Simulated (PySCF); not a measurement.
# B2PLYP/cc-pVDZ run of CH3NOSSi (SMILES [H]/N=C1/S[SiH]1O)

Aim: the vertical ionisation energy of CH3NOSSi at B2PLYP/cc-pVDZ, from 2 runs. 

The calculation is run with PySCF 2.14.0.

**1. The system as given**

CH3NOSSi: 8 atoms, total charge 0, spin state singlet. SMILES: `[H]/N=C1/S[SiH]1O`. The coordinates come from a PBE0-D4/def2-TZVP relaxation. This is one conformer, not always the lowest.

Bond lengths: N1–C2 1.252 Å, C2–S3 1.831 Å, C2–Si4 1.825 Å, S3–Si4 2.100 Å, Si4–O5 1.628 Å, N1–H6 1.020 Å, Si4–H7 1.472 Å, O5–H8 0.960 Å. Some angles: N1–C2–S3 127.6°, N1–C2–Si4 162.3°, S3–C2–Si4 70.1°, C2–S3–Si4 54.8°, C2–Si4–S3 55.1°, C2–Si4–O5 124.0°, S3–Si4–O5 121.8°, C2–N1–H6 110.6°, C2–Si4–H7 122.3°, S3–Si4–H7 120.6°.

**2. The energy at B2PLYP/cc-pVDZ**

File start.xyz:

```xyz
8

N      0.190900     1.673800     1.393300
C      0.219800     0.565600     0.811600
S     -0.007900    -1.092800     1.554500
Si     0.323000    -0.715300    -0.484600
O     -0.831600    -0.972800    -1.603400
H      0.347300     2.431900     0.729100
H      1.597600    -1.091500    -1.118200
H     -1.746800    -0.856000    -1.337900
```

File run.py:

```python
from pyscf import gto, dft, mp

mol = gto.M(
    atom='start.xyz',
    basis='cc-pvdz',
    max_memory=1860,
    charge=0,
    verbose=4,
)

calc0 = dft.RKS(mol, xc='0.53*HF + 0.47*B88, 0.73*LYP')
calc0.grids.level = 0
calc0.conv_tol = 1e-10
calc0.kernel()
if not calc0.converged:
    calc0 = calc0.newton().run(calc0.mo_coeff, calc0.mo_occ)

pt = mp.MP2(calc0, frozen=13).run()
energy = calc0.e_tot + 0.27 * pt.e_corr
print('PT2 part  %.8f' % (0.27 * pt.e_corr))
print(f'total energy: {energy:.8f} hartree')
```

The run is started by

```console
$ OMP_NUM_THREADS=1 python run.py
```

Output:

```text
PySCF version 2.14.0

[INPUT] num. atoms = 8
[INPUT] num. electrons = 54
[INPUT] charge = 0
[INPUT] spin (= nelec alpha-beta = 2S) = 0
[INPUT] symmetry False subgroup None
[INPUT] Mole.unit = angstrom
[INPUT] Symbol           X                Y                Z      unit          X                Y                Z       unit  Magmom
[INPUT]  1 N      0.190900000000   1.673800000000   1.393300000000 AA    0.360748717179   3.163023587297   2.632955409357 Bohr   0.0
[INPUT]  2 C      0.219800000000   0.565600000000   0.811600000000 AA    0.415361802179   1.068829096054   1.533701722697 Bohr   0.0
[INPUT]  3 S     -0.007900000000  -1.092800000000   1.554500000000 AA   -0.014928836384  -2.065092708925   2.937579260636 Bohr   0.0
[INPUT]  4 Si     0.323000000000  -0.715300000000  -0.484600000000 AA    0.610381538235  -1.351721096901  -0.915761279964 Bohr   0.0
[INPUT]  5 O     -0.831600000000  -0.972800000000  -1.603400000000 AA   -1.571496245188  -1.838325573977  -3.029986868128 Bohr   0.0
[INPUT]  6 H      0.347300000000   2.431900000000   0.729100000000 AA    0.656301883061   4.595624962330   1.377799317420 Bohr   0.0
[INPUT]  7 H      1.597600000000  -1.091500000000  -1.118200000000 AA    3.019026456605  -2.062636064963  -2.113091752489 Bohr   0.0
[INPUT]  8 H     -1.746800000000  -0.856000000000  -1.337900000000 AA   -3.300973594390  -1.617605562628  -2.528264582056 Bohr   0.0

nuclear repulsion = 272.12073497801
number of shells = 34
number of NR pGTOs = 181
number of NR cGTOs = 93
basis = cc-pvdz
ecp = {}

******** <class 'pyscf.dft.rks.RKS'> ********
method = RKS
initial guess = minao
damping factor = 0
level_shift factor = 0
DIIS = <class 'pyscf.scf.diis.CDIIS'>
diis_start_cycle = 1
diis_space = 8
diis_damp = 0
SCF conv_tol = 1e-10
SCF conv_tol_grad = None
SCF max_cycles = 50
direct_scf = True
direct_scf_tol = 1e-13
XC library pyscf.dft.libxc version 7.0.0
    S. Lehtola, C. Steigemann, M. J.T. Oliveira, and M. A.L. Marques.,  SoftwareX 7, 1–5 (2018)
XC functionals = 0.53*HF + 0.47*B88, 0.73*LYP
    A. D. Becke.,  Phys. Rev. A 38, 3098 (1988)
    C. Lee, W. Yang, and R. G. Parr.,  Phys. Rev. B 37, 785 (1988)
    B. Miehlich, A. Savin, H. Stoll, and H. Preuss.,  Chem. Phys. Lett. 157, 200 (1989)
radial grids:
    Treutler-Ahlrichs [JCP 102, 346 (1995); DOI:10.1063/1.469408] (M4) radial grids

becke partition: Becke, JCP 88, 2547 (1988); DOI:10.1063/1.454033
pruning grids: <function nwchem_prune>
grids dens level: 0
symmetrized grids: False
atomic radii adjust function: <function treutler_atomic_radii_adjust>
small_rho_cutoff = 0
Set gradient conv threshold to 1e-05
Initial guess from minao.
tot grids = 8344
init E= -857.736144380345
  HOMO = -0.253265606864461  LUMO = -0.0583535038202676  gap/eV = 5.30383
cycle= 1 E= -856.816876225712  delta_E= 0.919  |g|= 0.697  |ddm|= 2.73
  HOMO = -0.267051823892957  LUMO = 0.00989677674876699  gap/eV = 7.53616
cycle= 2 E= -856.777428419206  delta_E= 0.0394  |g|= 0.847  |ddm|= 1.07
  HOMO = -0.283995223381307  LUMO = 0.0238688942573217  gap/eV = 8.37741
cycle= 3 E= -856.922792386292  delta_E= -0.145  |g|= 0.0717  |ddm|= 0.601
  HOMO = -0.290888836833503  LUMO = 0.020273859217248  gap/eV = 8.46717
cycle= 4 E= -856.923955279818  delta_E= -0.00116  |g|= 0.0435  |ddm|= 0.0927
  HOMO = -0.291432264700518  LUMO = 0.0215637597700362  gap/eV = 8.51706
cycle= 5 E= -856.924410426908  delta_E= -0.000455  |g|= 0.0083  |ddm|= 0.0407
  HOMO = -0.290407450404015  LUMO = 0.0227100300811247  gap/eV = 8.52036
cycle= 6 E= -856.924434328534  delta_E= -2.39e-05  |g|= 0.00443  |ddm|= 0.0132
  HOMO = -0.29091785819978  LUMO = 0.0224821796263832  gap/eV = 8.52805
cycle= 7 E= -856.924440707723  delta_E= -6.38e-06  |g|= 0.00119  |ddm|= 0.00612
  HOMO = -0.290956736804906  LUMO = 0.0225218525182873  gap/eV = 8.53019
cycle= 8 E= -856.924441529248  delta_E= -8.22e-07  |g|= 0.000312  |ddm|= 0.00292
  HOMO = -0.290949555311932  LUMO = 0.0225481223651425  gap/eV = 8.53071
cycle= 9 E= -856.924441569406  delta_E= -4.02e-08  |g|= 8.2e-05  |ddm|= 0.00058
  HOMO = -0.290960854809027  LUMO = 0.022537655807342  gap/eV = 8.53073
cycle= 10 E= -856.924441571699  delta_E= -2.29e-09  |g|= 3.18e-05  |ddm|= 0.000161
  HOMO = -0.290958800909864  LUMO = 0.0225401848828612  gap/eV = 8.53074
cycle= 11 E= -856.924441572018  delta_E= -3.2e-10  |g|= 9.72e-06  |ddm|= 4.03e-05
  HOMO = -0.290958652743511  LUMO = 0.0225402520270213  gap/eV = 8.53074
cycle= 12 E= -856.924441572052  delta_E= -3.39e-11  |g|= 3.78e-06  |ddm|= 1.79e-05
  HOMO = -0.290958614703145  LUMO = 0.0225400610694884  gap/eV = 8.53073
Extra cycle  E= -856.924441572047  delta_E= 4.77e-12  |g|= 4.39e-06  |ddm|= 6.57e-06
converged SCF energy = -856.924441572047

******** <class 'pyscf.mp.mp2.RMP2'> ********
nocc = 14, nmo = 80
frozen orbitals 13
E(RMP2) = -857.796687832031  E_corr = -0.872246259983651
E(SCS-RMP2) = -857.770070870789  E_corr = -0.845629298741337
E_corr(same-spin) = -0.231999476814282
E_corr(oppo-spin) = -0.640246783169369
PT2 part  -0.23550649
total energy: -857.15994806 hartree
```

It took 3.6 s on 1 thread of Arm Neoverse V1, shared host; peak memory 0.22 GiB.

**3. The doublet cation at the same level**

File geometry.xyz:

```xyz
8
CH3NOSSi
N      0.190900     1.673800     1.393300
C      0.219800     0.565600     0.811600
S     -0.007900    -1.092800     1.554500
Si     0.323000    -0.715300    -0.484600
O     -0.831600    -0.972800    -1.603400
H      0.347300     2.431900     0.729100
H      1.597600    -1.091500    -1.118200
H     -1.746800    -0.856000    -1.337900
```

File run.py:

```python
from pyscf import gto, dft, mp

mol = gto.Mole()
mol.atom = 'geometry.xyz'
mol.spin = 1
mol.verbose = 3
mol.basis = 'cc-pvdz'
mol.max_memory = 1860
mol.charge = 1
mol.build()

myscf = dft.UKS(mol)
myscf.xc = '0.53*HF + 0.47*B88, 0.73*LYP'
myscf.conv_tol = 1e-10
myscf.grids.level = 0
myscf.kernel()
if not myscf.converged:
    myscf = myscf.newton().run(myscf.mo_coeff, myscf.mo_occ)

pt = mp.MP2(myscf, frozen=13).run()
energy = myscf.e_tot + 0.27 * pt.e_corr
print('PT2 part  %.8f' % (0.27 * pt.e_corr))
print(f'total energy: {energy:.8f} hartree')
```

The run is started by

```console
$ OMP_NUM_THREADS=1 python run.py
```

Output:

```text
WARN: HOMO -0.253265606864461 >= LUMO -0.253265606864459

converged SCF energy = -856.600268666211  <S^2> = 0.77563707  2S+1 = 2.0254748
E(UMP2) = -857.474498036271  E_corr = -0.874229370060102
E(SCS-UMP2) = -857.443875861155  E_corr = -0.843607194944711
PT2 part  -0.23604193
total energy: -856.83631060 hartree
```

Wall time 8.7 s (1 thread of Arm Neoverse V1, shared host); peak memory 0.25 GiB.

**4. Outcome**

Level: B2PLYP/cc-pVDZ, 13 core orbitals frozen.

| quantity | value |
| --- | --- |
| singlet CH3NOSSi: total energy | -857.15995 Eh |
| singlet CH3NOSSi: dipole moment (SCF part) | 2.67 D |
| singlet CH3NOSSi: HOMO energy (SCF part's orbitals) | -7.92 eV |
| singlet CH3NOSSi: LUMO energy (SCF part's orbitals) | 0.61 eV |
| singlet CH3NOSSi: HOMO–LUMO gap (SCF part's orbitals) | 8.53 eV |
| doublet cation: total energy | -856.83631 Eh |
| doublet cation: HOMO energy (SCF part's orbitals) (highest over α and β) | -14.52 eV |
| doublet cation: LUMO energy (SCF part's orbitals) (lowest over α and β) | -9.66 eV |
| doublet cation: ⟨S²⟩ | 0.776 |
| vertical ionisation energy (to the doublet cation) | 8.807 eV |

**Reading.** Removing an electron at fixed nuclei costs 8.81 eV (850 kJ/mol). The negative HOMO energy of the first species, 7.92 eV, lies 0.89 eV below that difference. Mulliken charges (doublet cation) run from -0.30 on O5 to +0.71 on Si4.
